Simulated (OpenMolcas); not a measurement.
# Pa³⁺ among point charges: CASSCF and CASPT2 levels and susceptibility

How does a field of 8 point charges split the states of Pa³⁺, and what χT follows?

Program: OpenMolcas 26.06. Level of theory: state-averaged CASSCF and CASPT2, spin-orbit coupling by RASSI with atomic mean-field integrals. These are calculated values, not measurements, unless marked.

### Step 1. What is computed

```
Species                           : Pa³⁺ (protactinium, Z = 91, 88 electrons)
Basis                             : ANO-RCC-VTZP [9s8p6d4f2g1h], 120 functions
Scalar Hamiltonian                : DKH2, point nucleus
Inactive shells                   : 1s 2s 2p 3s 3p 3d 4s 4p 4d 4f 5s 5p 5d 6s 6p
Active space                      : 2 electrons in 7 orbitals (5f)
Some configurations of this space : 5f²
Orbitals                          : optimised for the highest spin of each parity, averaged over all roots
```

Outer shells as boxes (Hund's rule):

5f2
```
5f [↑ ][↑ ][  ][  ][  ][  ][  ]
```

The ion sits among 8 point charges of -1.5 e arranged as a cube (Oh), 2.63 Å from the ion.

Each step is its own input file, run in one work folder so that later steps find the files of earlier ones. Labels, J, g values, rates, χT and fits are worked out afterwards by a script from the matrices that RASSI stores. The input lists half of the charges; inversion (Group=XYZ) makes the rest.

### Step 2. Basis and integrals

a.inp reads:

```
&GATEWAY
Coord
1

Pa 0.0 0.0 0.0
Basis=ANO-RCC-VTZP
Group=XYZ
NoMove
AngMom=0.0 0.0 0.0
AMFI
XField
4 Angstrom 0
1.518431 1.518431 1.518431 -1.500000
1.518431 1.518431 -1.518431 -1.500000
1.518431 -1.518431 1.518431 -1.500000
1.518431 -1.518431 -1.518431 -1.500000
&SEWARD
```

On the command line:

```bash
$ OMP_NUM_THREADS=1 MOLCAS_MEM=2252 MOLCAS_PROJECT=a pymolcas a.inp > a.log
```

Log:

```text
Basis set label: PA.ANO-RCC...9S8P6D4F2G1H.

      Electronic valence basis set:
      ------------------
      Associated Effective Charge  91.000000 au
      Associated Actual Charge     91.000000 au
      Nuclear Model: Point charge

      Shell  nPrim  nBasis  Cartesian Spherical Contaminant
         s      27       9        X
         p      24       8        X
         d      18       6                 X
         f      14       4                 X
         g       6       2                 X
         h       3       1                 X
                  Relativistic Douglas-Kroll-Hess integrals:
                    - DKH order of Hamiltonian: 2
                    - DKH order of Properties : 0
                  Atomic mean-field integrals
```

### Step 3. Reference wave functions, triplets of even parity, 21 roots

a.inp reads:

```
&RASSCF
FileOrb=start.orb
Symmetry=1
Spin=3
nActEl=2 0 0
Inactive=21 22
Ras2=0 7
CIRoot=21 21 1
SDav=21
CIMx=300
Iter=120 100
PrWF=0.3
OrbListing=Nothing
MaxOrb=0
>>> COPY $Project.JobIph JOB001
```

start.orb holds the contracted functions of the basis, ordered by shell, or the orbitals of the step before.

Log, shortened:

```text
[...]
      Number of active orbitals                  7
[...]
      Spin quantum number                      1.0
[...]
      Active orbitals                            0   7
[...]
      Number of CSFs                            21
      Number of root(s) required                21
[...]
      Convergence after 14 iterations
[...]
      Natural orbitals and occupation numbers for root  1
      sym 2:   0.726423   0.015458   0.258119   0.726423  -0.000000   0.258119   0.015458
      Natural orbitals and occupation numbers for root  2
      sym 2:  -0.000000   0.015458   0.015458   0.726423   0.726423   0.258119   0.258119
      Natural orbitals and occupation numbers for root  3
      sym 2:   0.730078   0.015829   0.254093  -0.000000   0.730078   0.015829   0.254093
::    RASSCF root number  1 Total energy: -27183.74657900
::    RASSCF root number  2 Total energy: -27183.74657900
::    RASSCF root number  3 Total energy: -27183.74657899
[...]
::    RASSCF root number 18 Total energy: -27183.72298057
::    RASSCF root number 19 Total energy: -27183.66032578
::    RASSCF root number 20 Total energy: -27183.66032578
::    RASSCF root number 21 Total energy: -27183.66032578
```

### Step 4. Reference wave functions, singlets of even parity, 28 roots

a.inp reads:

```
&RASSCF
FileOrb=start.orb
Symmetry=1
Spin=1
nActEl=2 0 0
Inactive=21 22
Ras2=0 7
CIRoot=28 28 1
SDav=28
CIMx=300
Iter=120 100
PrWF=0.3
OrbListing=Nothing
MaxOrb=0
CIOnly
>>> COPY $Project.JobIph JOB002
```

Log, shortened:

```text
[...]
      Number of active orbitals                  7
[...]
      Spin quantum number                      0.0
[...]
      Active orbitals                            0   7
[...]
      Number of CSFs                            28
      Number of root(s) required                28
[...]
      Natural orbitals and occupation numbers for root  1
      sym 2:   0.016877   0.016875   0.000000   0.861405   0.861415   0.121719   0.121708
      Natural orbitals and occupation numbers for root  2
      sym 2:   0.861394   0.016880   0.121732   0.861426   0.016872   0.121695   0.000000
      Natural orbitals and occupation numbers for root  3
      sym 2:   0.862219   0.017244   0.120536   0.017245   0.862219   0.000000   0.120536
::    RASSCF root number  1 Total energy: -27183.72491648
::    RASSCF root number  2 Total energy: -27183.72491648
::    RASSCF root number  3 Total energy: -27183.72491647
[...]
::    RASSCF root number 25 Total energy: -27183.66020383
::    RASSCF root number 26 Total energy: -27183.66020383
::    RASSCF root number 27 Total energy: -27183.65678409
::    RASSCF root number 28 Total energy: -27183.55430483
```

CIOnly: the orbitals of an earlier block are kept, and only the CI is solved.

### Step 5. State interaction with spin-orbit coupling

a.inp reads:

```
&RASSI
NrOfJobIphs=2 21 28
1 2 3 4 5 6 7 8 9 10 11 12 13 14 15 16 17 18 19 20 21
1 2 3 4 5 6 7 8 9 10 11 12 13 14 15 16 17 18 19 20 21 22 23 24 25 26 27
28
IphNames
JOB001
JOB002
EJob
SpinOrbit
DIPRint=1.0
SOCoupling=1000.0
Subsets=2
Property=9
'ANGMOM' 1 'ANGMOM' 2 'ANGMOM' 3 'MLTPL  1' 1 'MLTPL  1' 2 'MLTPL  1' 3
'AMFI' 1 'AMFI' 2 'AMFI' 3
SOProperty=3
'ANGMOM' 1 'ANGMOM' 2 'ANGMOM' 3
```

Log:

```text
SPIN-FREE ENERGIES:
  (Shifted by EMIN (a.u.) =     -27183.7465790012)

 SF State       Relative EMIN(au)   Rel lowest level(eV)    D:o, cm**(-1)      L_eff

     1             0.0000000000        0.0000000000              0.0000         4.8
     2             0.0000000000        0.0000000000              0.0000         4.8
     3             0.0000000098        0.0000002680              0.0022         4.8
     4             0.0002841527        0.0077321893             62.3643         4.8
     5             0.0002841565        0.0077322930             62.3651         4.8
     6             0.0052205167        0.1420574956           1145.7710         4.7
     7             0.0052205173        0.1420575135           1145.7711         4.7
     8             0.0052205173        0.1420575135           1145.7711         4.7
     9             0.0052356586        0.1424695278           1149.0942         4.9
    10             0.0052356586        0.1424695278           1149.0942         4.9
    11             0.0052356591        0.1424695426           1149.0944         4.9
    12             0.0157140948        0.4276023035           3448.8452         2.9
    13             0.0210995298        0.5741474544           4630.8115         3.1
    14             0.0210995298        0.5741474544           4630.8115         3.1
    15             0.0210995311        0.5741474910           4630.8118         3.1
    22             0.0216625245        0.5894673219           4754.3746         3.8
    23             0.0216625245        0.5894673219           4754.3746         3.8
    24             0.0216625280        0.5894674177           4754.3754         3.8
    25             0.0232120037        0.6316307993           5094.4460         3.9
    26             0.0232120050        0.6316308340           5094.4462         3.9
    16             0.0235984326        0.6421460645           5179.2573         3.0
    17             0.0235984326        0.6421460645           5179.2573         3.0
    18             0.0235984344        0.6421461120           5179.2577         3.0
    27             0.0245919735        0.6691816908           5397.3143         3.9
    28             0.0245919768        0.6691817782           5397.3150         3.9
    29             0.0245919768        0.6691817782           5397.3150         3.9
    30             0.0266690573        0.7257020181           5853.1815         4.0
    31             0.0598666153        1.6290535916          13139.2033         2.3
    32             0.0598666199        1.6290537182          13139.2043         2.3
    33             0.0671810117        1.8280884572          14744.5278         3.4
    34             0.0671810168        1.8280885968          14744.5289         3.4
    35             0.0671810168        1.8280885968          14744.5289         3.4
    36             0.0745768521        2.0293395263          16367.7271         5.6
    37             0.0745768585        2.0293397007          16367.7285         5.6
    38             0.0748000417        2.0354128247          16416.7116         5.8
    39             0.0762534189        2.0749612344          16735.6910         5.0
    40             0.0762534189        2.0749612344          16735.6910         5.0
    41             0.0762534222        2.0749613248          16735.6917         5.0
    42             0.0831239537        2.2619180092          18243.5991         5.8
    43             0.0831239537        2.2619180092          18243.5991         5.8
Eigenvalues of complex Hamiltonian:
   -----------------------------------
  (Shifted by EMIN (a.u.) =     -27183.7465790012)

 SO State       Relative EMIN(au)   Rel lowest level(eV)    D:o, cm**(-1)     J-value

     1            -0.0244515843        0.0000000000              0.0000         3.4
     2            -0.0244515812        0.0000000864              0.0007         2.9
     3            -0.0244515812        0.0000000856              0.0007         2.9
     4            -0.0216564919        0.0760583392            613.4519         3.4
     5            -0.0216564862        0.0760584954            613.4531         2.7
     6            -0.0209980439        0.0939756233            757.9645         3.6
     7            -0.0209980438        0.0939756264            757.9645         3.6
     8            -0.0209980414        0.0939756895            757.9651         1.5
     9            -0.0201953613        0.1158177286            934.1330         3.1
    10            -0.0024527893        0.5986177088           4828.1774         3.4
    11            -0.0024527880        0.5986177438           4828.1777         4.0
    12            -0.0024527880        0.5986177452           4828.1777         4.0
    13            -0.0016506924        0.6204438774           5004.2174         3.4
    14            -0.0016506892        0.6204439637           5004.2180         2.9
    15            -0.0016506891        0.6204439658           5004.2181         2.9
    16            -0.0016214702        0.6212390528           5010.6309         4.4
    17            -0.0016214686        0.6212390987           5010.6312         3.2
    18             0.0011418442        0.6964326706           5617.1083         4.7
    19             0.0011418449        0.6964326873           5617.1084         3.5
    20             0.0011418450        0.6964326912           5617.1085         3.5
    21             0.0024203960        0.7312238356           5897.7180         2.9
    22             0.0024203975        0.7312238776           5897.7183         2.6
    23             0.0024203975        0.7312238773           5897.7183         2.6
    24             0.0026456582        0.7373535338           5947.1573         1.1
    25             0.0026456602        0.7373535869           5947.1578         2.0
    26             0.0131462548        1.0230893234           8251.7719         3.0
    27             0.0131462548        1.0230893218           8251.7719         3.0
    28             0.0131462564        1.0230893660           8251.7722         3.3
    29             0.0141979674        1.0517078804           8482.5961         2.7
    30             0.0150881543        1.0759310992           8677.9696         4.2
    31             0.0151611502        1.0779174184           8693.9903         3.1
    32             0.0151611542        1.0779175296           8693.9912         4.1
    33             0.0151611543        1.0779175314           8693.9912         4.1
    34             0.0159293763        1.0988219179           8862.5965         3.3
    35             0.0159293773        1.0988219449           8862.5967         3.5
    36             0.0173790300        1.1382690045           9180.7587         3.1
    37             0.0173790300        1.1382690043           9180.7587         3.1
    38             0.0173790304        1.1382690137           9180.7587         2.7
    39             0.0183970769        1.1659714714           9404.1941         3.0
    40             0.0183970769        1.1659714712           9404.1941         3.0
    41             0.0183970780        1.1659715020           9404.1944         3.4
Weights of the five most important spin-orbit-free states for each spin-orbit state.

 SO State  Total energy (au)           Spin-free states, spin, and weights
 -------------------------------------------------------------------------------------------------------
    1        -0.024452       4 1.0  0.3466    2 1.0  0.2834    1 1.0  0.2834   24 0.0  0.0798   12 1.0  0.0030
    2        -0.024452       3 1.0  0.2834    2 1.0  0.2728    5 1.0  0.2638    4 1.0  0.0829   23 0.0  0.0796
    3        -0.024452       3 1.0  0.2834    1 1.0  0.2728    5 1.0  0.2561    4 1.0  0.0905   22 0.0  0.0796
    4        -0.021656       6 1.0  0.3068    2 1.0  0.1709    1 1.0  0.1707   26 0.0  0.0891    8 1.0  0.0768
    5        -0.021656       7 1.0  0.2303    8 1.0  0.2300    3 1.0  0.2277   25 0.0  0.0891   11 1.0  0.0695
    6        -0.020998      11 1.0  0.1730    9 1.0  0.1727    6 1.0  0.1629    4 1.0  0.1621    7 1.0  0.1531
    7        -0.020998      11 1.0  0.1730   10 1.0  0.1727    6 1.0  0.1629    4 1.0  0.1574    8 1.0  0.1531
    8        -0.020998       5 1.0  0.2130   10 1.0  0.1731    9 1.0  0.1730    8 1.0  0.1629    7 1.0  0.1629
    9        -0.020195      10 1.0  0.2908    9 1.0  0.2908   11 1.0  0.2908   30 0.0  0.0765    3 1.0  0.0107
   10        -0.002453       5 1.0  0.3966    1 1.0  0.2090    2 1.0  0.2090    8 1.0  0.0634    7 1.0  0.0634
   11        -0.002453       4 1.0  0.3019    3 1.0  0.2090    2 1.0  0.1999    5 1.0  0.0948    6 1.0  0.0634
   12        -0.002453       4 1.0  0.2931    3 1.0  0.2090    1 1.0  0.1999    5 1.0  0.1036    6 1.0  0.0634
```

Time for these steps: 11 s (1 thread of Intel Xeon 6975P-C (Granite Rapids), shared host).

States without spin-orbit coupling:

```
state  degeneracy  E (cm-1)  free-ion L (%)
  3T1           3         0          H (98)
   3E           2        62         H (100)
  3T2           3      1146          H (94)
  3T1           3      1149          H (98)
  3A2           1      3449         F (100)
  3T2           3      4631          F (94)
  1T2           3      4754          G (99)
   1E           2      5094          G (99)
  3T1           3      5179          F (95)
  1T1           3      5397          G (99)
  1A1           1      5853          G (97)
   1E           2     13139          D (93)
  1T2           3     14745          D (70)
   1E           2     16368          I (94)
  1A2           1     16417         I (100)
  1T2           3     16736          I (73)
  1T2           3     18244          I (97)
  3T1           3     18930          P (99)
  1T1           3     18957          I (99)
  1A1           1     19708          I (97)
  1A1           1     42199          S (99)
```

With spin-orbit coupling:

| E (cm-1) | Degeneracy | Label | 2S+1 | J | abs mJ (%) |
| --- | --- | --- | --- | --- | --- |
| 0.0 | 3 | T2 | 3 | 3.83 | 3 (58) |
| 613.5 | 2 | E | 3 | 3.81 | 2 (50) |
| 758.0 | 3 | T1 | 3 | 3.88 | 1 (57) |
| 934.1 | 1 | A1 | 3 | 3.92 | 0 (57) |
| 4828 | 3 | T1 | 3 | 4.79 | 3 (56) |
| 5004 | 3 | T2 | 3 | 3.85 | 1 (45) |
| 5011 | 2 | E | 3 | 4.82 | 2 (50) |
| 5617 | 3 | T1 | 3 | 4.88 | 5 (35) |
| 5898 | 3 | T2 | 3 | 3.45 | 1 (49) |
| 5947 | 2 | E | 3 | 2.01 | 2 (50) |
| 8252 | 3 | T2 | 3 | 3.90 | 3 (53) |
| 8483 | 1 | A2 | 3 | 3.38 | 2 (96) |
| 8678 | 1 | A1 | 3 | 5.20 | 4 (72) |
| 8694 | 3 | T1 | 3 | 4.70 | 1 (37) |
| 8863 | 2 | E | 3 | 4.24 | 2 (45) |
| 9181 | 3 | T2 | 3 | 3.70 | 1 (38) |
| 9404 | 3 | T1 | 3 | 3.94 | 3 (38) |
| 9508 | 3 | T2 | 3 | 5.71 | 5 (40) |
| 9832 | 3 | T1 | 3 | 4.49 | 1 (36) |
| 9892 | 1 | A1 | 3 | 4.66 | 4 (56) |
| 10397 | 2 | E | 3 | 5.62 | 0 (40) |
| 10425 | 3 | T2 | 3 | 5.45 | 1 (45) |
| 10460 | 1 | A2 | 3 | 5.53 | 2 (73) |
| 14118 | 3 | T2 | 3 | 3.88 | 3 (57) |

Powder χT (cm³ K/mol): 0.93 at 2 K, 0.93 at 5 K, 0.94 at 10 K, 0.95 at 20 K, 0.99 at 50 K, 1.04 at 100 K, 1.10 at 150 K, 1.15 at 200 K, 1.20 at 250 K, 1.25 at 300 K.

Stevens parameters of the J = 4 multiplet, 934 cm⁻¹ wide (cm⁻¹): B40 = 3.033e-01, B44 = 1.542e+00, B60 = 6.250e-04, B64 = -1.363e-02.

Orbitals of the lowest block (energies include the constant potential of the surroundings):

```
shell     space  energy (hartree)  mean occupation  ⟨r²⟩ (bohr²)
   1s  inactive        -4147.9510            2.000      0.000241
   2s  inactive         -778.5466            2.000       0.00396
   2p  inactive         -655.2465            6.000       0.00350
   3s  inactive         -197.7724            2.000        0.0258
   3p  inactive         -162.7653            6.000        0.0273
   3d  inactive         -129.2267           10.000        0.0230
   4s  inactive          -50.4999            2.000         0.120
   4p  inactive          -38.8041            6.000         0.138
   4d  inactive          -25.9691           10.000         0.152
   4f  inactive          -12.5140           14.000         0.153
   5s  inactive          -10.3985            2.000         0.528
   5p  inactive           -6.6849            6.000         0.660
   5d  inactive           -2.3454           10.000         0.937
   5f      RAS2                              2.000          3.63
   6s  inactive           -0.4462            2.000          2.62
   6p  inactive            0.5647            6.000          3.72
```

### Step 6. CASPT2: IPEA 0.25, imaginary shift 0.1 (closed shells correlated: 6s 6p)

a.inp reads:

```
>>> COPY JOB001 $Project.JobIph
&CASPT2
Multistate=21 1 2 3 4 5 6 7 8 9 10 11 12 13 14 15 16 17 18 19 20 21
NoMult
Frozen=20 19
IPEA=0.25
Imaginary=0.1
MaxIter=60
WThr=0.0 0.3 0.05
PrWF=0.5
NoMix
>>> COPY JOB002 $Project.JobIph
&CASPT2
Multistate=28 1 2 3 4 5 6 7 8 9 10 11 12 13 14 15 16 17 18 19 20 21 22
23 24 25 26 27 28
NoMult
Frozen=20 19
IPEA=0.25
Imaginary=0.1
MaxIter=60
WThr=0.0 0.3 0.05
PrWF=0.5
NoMix
```

Log, shortened:

```text
[...]
      Active orbitals                            0   7
[...]
      E2 (Variational):          -0.2487052567
      Total energy:          -27183.9952842579
[...]
::    CASPT2 Root  1     Total energy: -27183.99528426
::    CASPT2 Root  2     Total energy: -27183.99529181
[...]
::    CASPT2 Root 25     Total energy: -27183.92297784
::    CASPT2 Root 26     Total energy: -27183.92305208
::    CASPT2 Root 27     Total energy: -27183.91814397
::    CASPT2 Root 28     Total energy: -27183.86178944
```

This run took 28 s in all on 1 thread of Intel Xeon 6975P-C (Granite Rapids), shared host.

SS-CASPT2: lowest energy less the reference's lowest, -0.2487 hartree; reference weights 0.832 to 0.932, a spread that points to intruder states, a small active space or orbitals unfit for some roots.

Spin-free states, with their symmetry labels:

| state | degeneracy | E (cm-1) | free-ion L (%) |
| --- | --- | --- | --- |
| 3T1 | 3 | 0 | H (98) |
| 3E | 2 | 320 | H (100) |
| 3T2 | 3 | 866 | H (94) |
| 3T1 | 3 | 1588 | H (98) |
| 3A2 | 1 | 1901 | F (100) |
| 3T2 | 3 | 3288 | F (94) |
| 1T1 | 3 | 3469 | G (99) |
| 3T1 | 3 | 3708 | F (95) |
| 1T2 | 3 | 3865 | G (99) |
| 1E | 2 | 4077 | G (99) |
| 1A1 | 1 | 4543 | G (97) |
| 1E | 2 | 7876 | D (93) |
| 1T2 | 3 | 9299 | D (70) |
| 1A2 | 1 | 12488 | I (100) |
| 1E | 2 | 12831 | I (94) |
| 3T1 | 3 | 12951 | P (99) |
| 1T2 | 3 | 13244 | I (73) |
| 1T2 | 3 | 15176 | I (97) |
| 1T1 | 3 | 15843 | I (99) |
| 1A1 | 1 | 16920 | I (97) |
| 1A1 | 1 | 29289 | S (99) |

With spin-orbit coupling:

| E (cm-1) | Degeneracy | Label | 2S+1 | J | abs mJ (%) |
| --- | --- | --- | --- | --- | --- |
| 0 | 3 | T2 | 3 | 3.83 | 3 (58) |
| 420 | 2 | E | 3 | 3.82 | 2 (50) |
| 620 | 3 | T1 | 3 | 3.88 | 1 (58) |
| 1150 | 1 | A1 | 3 | 3.92 | 0 (57) |
| 3790 | 3 | T2 | 3 | 2.06 | 1 (65) |
| 4040 | 2 | E | 3 | 2.00 | 2 (50) |
| 4880 | 3 | T1 | 3 | 4.79 | 3 (59) |
| 4960 | 2 | E | 3 | 4.82 | 2 (50) |
| 5450 | 3 | T2 | 3 | 4.77 | 2 (33) |
| 5810 | 3 | T1 | 3 | 4.86 | 1 (33) |
| 7140 | 3 | T2 | 3 | 3.61 | 3 (46) |
| 7390 | 1 | A2 | 3 | 2.99 | 2 (99) |
| 7540 | 3 | T1 | 3 | 3.98 | 1 (52) |
| 7960 | 2 | E | 3 | 3.96 | 2 (49) |
| 7990 | 3 | T2 | 3 | 3.37 | 3 (35) |
| 8130 | 1 | A1 | 3 | 4.25 | 0 (51) |
| 8140 | 3 | T1 | 3 | 3.14 | 3 (39) |
| 9230 | 1 | A1 | 3 | 5.54 | 4 (78) |
| 9330 | 3 | T1 | 3 | 5.72 | 4 (33) |
| 9460 | 3 | T2 | 3 | 5.78 | 5 (37) |
| 9810 | 1 | A2 | 3 | 5.76 | 2 (70) |
| 10140 | 3 | T2 | 3 | 5.77 | 1 (53) |
| 10280 | 2 | E | 3 | 5.80 | 0 (43) |
| 12900 | 3 | T2 | 3 | 3.80 | 3 (54) |

Powder χT (cm³ K/mol): 0.94 at 2 K, 0.95 at 5 K, 0.96 at 10 K, 0.97 at 20 K, 1.02 at 50 K, 1.10 at 100 K, 1.17 at 150 K, 1.23 at 200 K, 1.29 at 250 K, 1.33 at 300 K.

### Step 7. The methods side by side

A. CASSCF
B. SS-CASPT2, IPEA 0.25, imaginary shift 0.1 (closed shells correlated: 6s 6p)

```csv
method,ground state,first state of that spin (cm-1),first gap with spin-orbit (cm-1),χT at 300 K
A,3T1,3E 62.36,613.5,1.25
B,3T1,3E 320.3,416.5,1.33
```

(Continued in part 2 of 2.)
